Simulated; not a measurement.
# N-butyl-N-methylpyrrolidinium (C9H20N+): trial inputs and their diagnosis

2 inputs were typed for N-butyl-N-methylpyrrolidinium (C9H20N+). Each is run as it stands; the log then has to tell whether the result can be used.

The runs use an electronic-structure code, Gaussian basis; the settings change from run to run.

## (1) The molecule

The structure was relaxed beforehand with r2SCAN-D4/def2-SVP.

SMILES `CCCC[N+]1(C)CCCC1`, 30 atoms, charge 1, spin multiplicity 1.

Atoms are counted from 1 here; the program's logs count them from 0.

Bond lengths: C1–C2 1.523 Å, C1–H11 1.102 Å, C1–H12 1.099 Å, C1–H13 1.102 Å, C2–C3 1.533 Å, C2–H14 1.105 Å, C2–H15 1.105 Å, C3–C4 1.518 Å, C3–H16 1.105 Å, C3–H17 1.103 Å, C4–N5 1.518 Å, C4–H18 1.102 Å, C4–H19 1.102 Å, N5–C6 1.495 Å, N5–C7 1.534 Å, N5–C10 1.541 Å, C6–H20 1.098 Å, C6–H21 1.098 Å and more. Angles: C2–C1–H11 111.4°, C2–C1–H12 110.9°, C2–C1–H13 111.4°, H11–C1–H12 107.6°, H11–C1–H13 107.8°, H12–C1–H13 107.6°, C1–C2–C3 112.4°, C1–C2–H14 110.0°, C1–C2–H15 109.9°, C3–C2–H14 109.2°, C3–C2–H15 109.2°, H14–C2–H15 106.1°, C2–C3–C4 110.6°, C2–C3–H16 109.1°, C2–C3–H17 108.9°, C4–C3–H16 110.8°, C4–C3–H17 110.6°, H16–C3–H17 106.8° and more.

As a file:

```
atom    x (Å)    y (Å)    z (Å)
  C1   4.1523   0.3214   0.0048
  C2   2.9042  -0.5515   0.0361
  C3   1.6230   0.2691   0.2224
  C4   0.4105  -0.6415   0.2829
  N5  -0.9366   0.0574   0.3007
  C6  -0.9850   1.0908   1.3798
  C7  -2.0448  -0.9772   0.5352
  C8  -3.1823  -0.5455  -0.3701
  C9  -2.4296  -0.1086  -1.6255
 C10  -1.2648   0.6950  -1.0634
 H11   4.1133   1.0480  -0.8226
 H12   5.0558  -0.2900  -0.1321
 H13   4.2715   0.8857   0.9433
 H14   2.8286  -1.1354  -0.8989
 H15   2.9838  -1.2911   0.8531
 H16   1.5317   0.9909  -0.6095
 H17   1.7102   0.8608   1.1496
 H18   0.4367  -1.2688   1.1889
 H19   0.3800  -1.3162  -0.5881
 H20  -0.6698   0.6345   2.3276
 H21  -2.0147   1.4609   1.4654
 H22  -0.3161   1.9200   1.1217
 H23  -1.6426  -1.9511   0.2200
 H24  -2.2666  -1.0164   1.6105
 H25  -3.7499   0.2925   0.0686
 H26  -3.8913  -1.3676  -0.5443
 H27  -2.0672  -0.9887  -2.1819
 H28  -3.0331   0.4947  -2.3186
 H29  -1.5478   1.7391  -0.8727
 H30  -0.3593   0.6888  -1.6831
```

## (2) Input 1

in.yaml

```yaml
crystal:
  periodic: [false, false, false]
  atoms:
    - {symbol: C, position_ang: [4.152340, 0.321435, 0.004769]}
    - {symbol: C, position_ang: [2.904153, -0.551545, 0.036089]}
    - {symbol: C, position_ang: [1.623028, 0.269101, 0.222432]}
    - {symbol: C, position_ang: [0.410452, -0.641469, 0.282862]}
    - {symbol: N, position_ang: [-0.936592, 0.057445, 0.300729]}
    - {symbol: C, position_ang: [-0.985025, 1.090789, 1.379779]}
    - {symbol: C, position_ang: [-2.044804, -0.977210, 0.535230]}
    - {symbol: C, position_ang: [-3.182342, -0.545530, -0.370066]}
    - {symbol: C, position_ang: [-2.429620, -0.108599, -1.625475]}
    - {symbol: C, position_ang: [-1.264804, 0.694992, -1.063420]}
    - {symbol: H, position_ang: [4.113299, 1.047971, -0.822562]}
    - {symbol: H, position_ang: [5.055755, -0.290010, -0.132109]}
    - {symbol: H, position_ang: [4.271513, 0.885725, 0.943322]}
    - {symbol: H, position_ang: [2.828595, -1.135433, -0.898856]}
    - {symbol: H, position_ang: [2.983751, -1.291111, 0.853149]}
    - {symbol: H, position_ang: [1.531654, 0.990941, -0.609500]}
    - {symbol: H, position_ang: [1.710190, 0.860770, 1.149552]}
    - {symbol: H, position_ang: [0.436713, -1.268755, 1.188851]}
    - {symbol: H, position_ang: [0.379977, -1.316191, -0.588103]}
    - {symbol: H, position_ang: [-0.669772, 0.634522, 2.327625]}
    - {symbol: H, position_ang: [-2.014738, 1.460944, 1.465386]}
    - {symbol: H, position_ang: [-0.316064, 1.920038, 1.121704]}
    - {symbol: H, position_ang: [-1.642565, -1.951107, 0.220018]}
    - {symbol: H, position_ang: [-2.266611, -1.016383, 1.610476]}
    - {symbol: H, position_ang: [-3.749880, 0.292490, 0.068628]}
    - {symbol: H, position_ang: [-3.891263, -1.367641, -0.544286]}
    - {symbol: H, position_ang: [-2.067176, -0.988708, -2.181880]}
    - {symbol: H, position_ang: [-3.033082, 0.494670, -2.318632]}
    - {symbol: H, position_ang: [-1.547818, 1.739108, -0.872658]}
    - {symbol: H, position_ang: [-0.359304, 0.688753, -1.683054]}
basis:
  gaussian: {orbitals: def2-mTZVP}
total_charge: 5
hamiltonian: {xc: {name: BHLYP}, dispersion: d3bj}
accuracy: high
scf: {lower_state_search: off}
output: {forces: true}
```

Launch:

```console
> dft run in.yaml --threads 4 --pin off --events-out ev --progress --plain --max-ram 6963MiB
```

What it wrote:

```text
Functional definition: BHLYP
  name "BHLYP"
  cite "Becke, J. Chem. Phys. 98, 1372 (1993) doi:10.1063/1.464304"
  cite "Becke, Phys. Rev. A 38, 3098 (1988) doi:10.1103/PhysRevA.38.3098"
  cite "Lee, Yang & Parr, Phys. Rev. B 37, 785 (1988) doi:10.1103/PhysRevB.37.785"
  parameter a = 0.5
  exchange = (1 - a)*b88_x + a*exact_x
  correlation = lyp_c
these checks for a lower state are left out or cut short: stability, starts, cluster_reference, orbital_swaps, neighbouring_geometries, increment
5655 factors; integrals over basis functions are off by at most 5.0e-8 eV
mean field evaluation 1: about -10959.4557 eV, gradient 1.7e2 eV
mean field evaluation 2: about -8901.7181 eV, gradient 6.3e2 eV
mean field evaluation 4: about -10981.4290 eV, gradient 1.3e2 eV
mean field evaluation 8: about -11045.5991 eV, gradient 2.8e1 eV
mean field evaluation 16: about -11050.6497 eV, gradient 9.2e-1 eV
mean field evaluation 32: about -11050.7339 eV, gradient 1.4e-1 eV
mean field -11050.73391984 eV, -406.1069810976 hartree, gradient 1.7e-8 eV, S^2 0.000000; 0 other end points of the search recorded, 0 dependent functions left out
the calculation of the forces begins
reference -11050.73396152 eV, -406.1069826295 hartree; 38, 38 occupied and 212, 212 virtual orbitals, 5655 factors
Total energy: -11051.74788292 eV, -406.1442435535 hartree
Atom 0 at     4.152340     0.321435     0.004769 Å, force    -3.030164    -4.523559     1.222276 eV/Å
Atom 1 at     2.904153    -0.551545     0.036089 Å, force     1.451992     5.871832    -0.086338 eV/Å
Atom 2 at     1.623028     0.269101     0.222432 Å, force     0.408368    -0.709993     1.173843 eV/Å
Atom 3 at     0.410452    -0.641469     0.282862 Å, force    -0.355915    -1.901476     0.556389 eV/Å
Atom 4 at    -0.936592     0.057445     0.300729 Å, force     0.805348     0.129370    -0.262781 eV/Å
Atom 5 at    -0.985025     1.090789     1.379779 Å, force    -1.609794     0.155406    -1.648033 eV/Å
Atom 6 at    -2.044804    -0.977210     0.535230 Å, force    -0.844822     1.444589    -1.921982 eV/Å
Atom 7 at    -3.182342    -0.545530    -0.370066 Å, force     5.375960    -5.221170    -0.507459 eV/Å
Atom 8 at    -2.429620    -0.108599    -1.625475 Å, force    -2.217549     7.925289     2.668750 eV/Å
Atom 9 at    -1.264804     0.694992    -1.063420 Å, force     1.355371    -2.066909    -0.532261 eV/Å
Atom 10 at     4.113299     1.047971    -0.822562 Å, force     2.383316     2.485231    -1.280007 eV/Å
Atom 11 at     5.055755    -0.290010    -0.132109 Å, force     0.713276    -1.090592    -2.366040 eV/Å
Atom 12 at     4.271513     0.885725     0.943322 Å, force    -1.463525     2.290923     0.624676 eV/Å
Atom 13 at     2.828595    -1.135433    -0.898856 Å, force     1.892955    -2.075856    -0.738001 eV/Å
Atom 14 at     2.983751    -1.291111     0.853149 Å, force    -0.937515    -2.635294     0.775676 eV/Å
Atom 15 at     1.531654     0.990941    -0.609500 Å, force     1.046971     0.318702     0.137849 eV/Å
Atom 16 at     1.710190     0.860770     1.149552 Å, force    -0.611066     0.710173     0.003468 eV/Å
Atom 17 at     0.436713    -1.268755     1.188851 Å, force    -0.034172     0.226896    -0.467094 eV/Å
Atom 18 at     0.379977    -1.316191    -0.588103 Å, force     0.187169     0.289511     0.481978 eV/Å
Atom 19 at    -0.669772     0.634522     2.327625 Å, force     0.130624     0.107949     0.723574 eV/Å
Atom 20 at    -2.014738     1.460944     1.465386 Å, force     0.394328    -0.060092     0.364996 eV/Å
Atom 21 at    -0.316064     1.920038     1.121704 Å, force     0.305047     0.091995     0.397339 eV/Å
Atom 22 at    -1.642565    -1.951107     0.220018 Å, force    -0.099982    -0.827465     0.811576 eV/Å
Atom 23 at    -2.266611    -1.016383     1.610476 Å, force    -0.652468    -0.715986     0.666804 eV/Å
Atom 24 at    -3.749880     0.292490     0.068628 Å, force    -2.671992     1.838634    -0.798170 eV/Å
Atom 25 at    -3.891263    -1.367641    -0.544286 Å, force    -1.933393    -0.544346     1.295003 eV/Å
Atom 26 at    -2.067176    -0.988708    -2.181880 Å, force     0.490469    -2.596108    -0.400386 eV/Å
Atom 27 at    -3.033082     0.494670    -2.318632 Å, force     0.157044    -0.312916    -0.120231 eV/Å
Atom 28 at    -1.547818     1.739108    -0.872658 Å, force    -0.485098     0.748433    -0.795273 eV/Å
Atom 29 at    -0.359304     0.688753    -1.683054 Å, force    -0.150784     0.646830     0.019859 eV/Å
Dipole moment:     1.367775    -0.177781    -0.358723 e Å
Checks for a lower state left out: stability, starts, cluster_reference, orbital_swaps, neighbouring_geometries, increment
```

It took 30 s on 4 threads of Intel Xeon at 2.60GHz, shared host; peak memory 1.8 GiB.

What is wrong: The run converged, but a converged run isn't a right one. The charge is far from anything that the molecule holds. It asks for charge +5; the species has +1. Its energy belongs to another ion. Cure: type the charge that the molecule really has.

## (3) Input 2

in.yaml

```yaml
crystal:
  periodic: [true, true, true]
  atoms:
    - {symbol: C, position_ang: [4.152340, 0.321435, 0.004769]}
    - {symbol: C, position_ang: [2.904153, -0.551545, 0.036089]}
    - {symbol: C, position_ang: [1.623028, 0.269101, 0.222432]}
    - {symbol: C, position_ang: [0.410452, -0.641469, 0.282862]}
    - {symbol: N, position_ang: [-0.936592, 0.057445, 0.300729]}
    - {symbol: C, position_ang: [-0.985025, 1.090789, 1.379779]}
    - {symbol: C, position_ang: [-2.044804, -0.977210, 0.535230]}
    - {symbol: C, position_ang: [-3.182342, -0.545530, -0.370066]}
    - {symbol: C, position_ang: [-2.429620, -0.108599, -1.625475]}
    - {symbol: C, position_ang: [-1.264804, 0.694992, -1.063420]}
    - {symbol: H, position_ang: [4.113299, 1.047971, -0.822562]}
    - {symbol: H, position_ang: [5.055755, -0.290010, -0.132109]}
    - {symbol: H, position_ang: [4.271513, 0.885725, 0.943322]}
    - {symbol: H, position_ang: [2.828595, -1.135433, -0.898856]}
    - {symbol: H, position_ang: [2.983751, -1.291111, 0.853149]}
    - {symbol: H, position_ang: [1.531654, 0.990941, -0.609500]}
    - {symbol: H, position_ang: [1.710190, 0.860770, 1.149552]}
    - {symbol: H, position_ang: [0.436713, -1.268755, 1.188851]}
    - {symbol: H, position_ang: [0.379977, -1.316191, -0.588103]}
    - {symbol: H, position_ang: [-0.669772, 0.634522, 2.327625]}
    - {symbol: H, position_ang: [-2.014738, 1.460944, 1.465386]}
    - {symbol: H, position_ang: [-0.316064, 1.920038, 1.121704]}
    - {symbol: H, position_ang: [-1.642565, -1.951107, 0.220018]}
    - {symbol: H, position_ang: [-2.266611, -1.016383, 1.610476]}
    - {symbol: H, position_ang: [-3.749880, 0.292490, 0.068628]}
    - {symbol: H, position_ang: [-3.891263, -1.367641, -0.544286]}
    - {symbol: H, position_ang: [-2.067176, -0.988708, -2.181880]}
    - {symbol: H, position_ang: [-3.033082, 0.494670, -2.318632]}
    - {symbol: H, position_ang: [-1.547818, 1.739108, -0.872658]}
    - {symbol: H, position_ang: [-0.359304, 0.688753, -1.683054]}
basis:
  gaussian: {orbitals: def2-SVP}
magnetization: {spin_polarized: true, initial_magnetization: 1}
hamiltonian: {xc: {name: HF}}
```

The command is unchanged.

What it wrote:

```text
Error: YAML parse error: error: line 2 column 3: crystal: missing field `lattice` (a structure is typed as `lattice` and `atoms`, a molecule's as `atoms` in Å alone, or read from a run's directory, `checkpoint`)
 --> <input>:2:3
  |
1 | crystal:
2 |   periodic: [true, true, true]
  |   ^ crystal: missing field `lattice` (a structure is typed as `lattice` and `atoms`, a molecule's as `atoms` in Å alone, or read from a run's directory, `checkpoint`)
3 |   atoms:
4 |     - {symbol: C, position_ang: [4.152340, 0.321435, 0.004769]}
  |
```

Wall time 0.05 s (4 threads of Intel Xeon at 2.60GHz, shared host).

What is wrong: Refused before any calculation. The molecule is marked periodic without a cell. It also asks for charge 0 and multiplicity 2, another species or state than the molecule above. Fix: set periodic to false, or give a lattice, and set charge and spin to those of the species named.

## (4) Summary

```
input             level      ended                                                    cause    time
    1  BHLYP/def2-mTZVP  converged  the charge is far from anything that the molecule holds    30 s
    2       HF/def2-SVP    refused           the molecule is marked periodic without a cell  0.05 s
```

1 converged, 1 refused. A refusal costs next to no computing time. The dangerous case is the input that converges on a wrong geometry, charge, spin, basis or grid: often only a look at the input shows it.
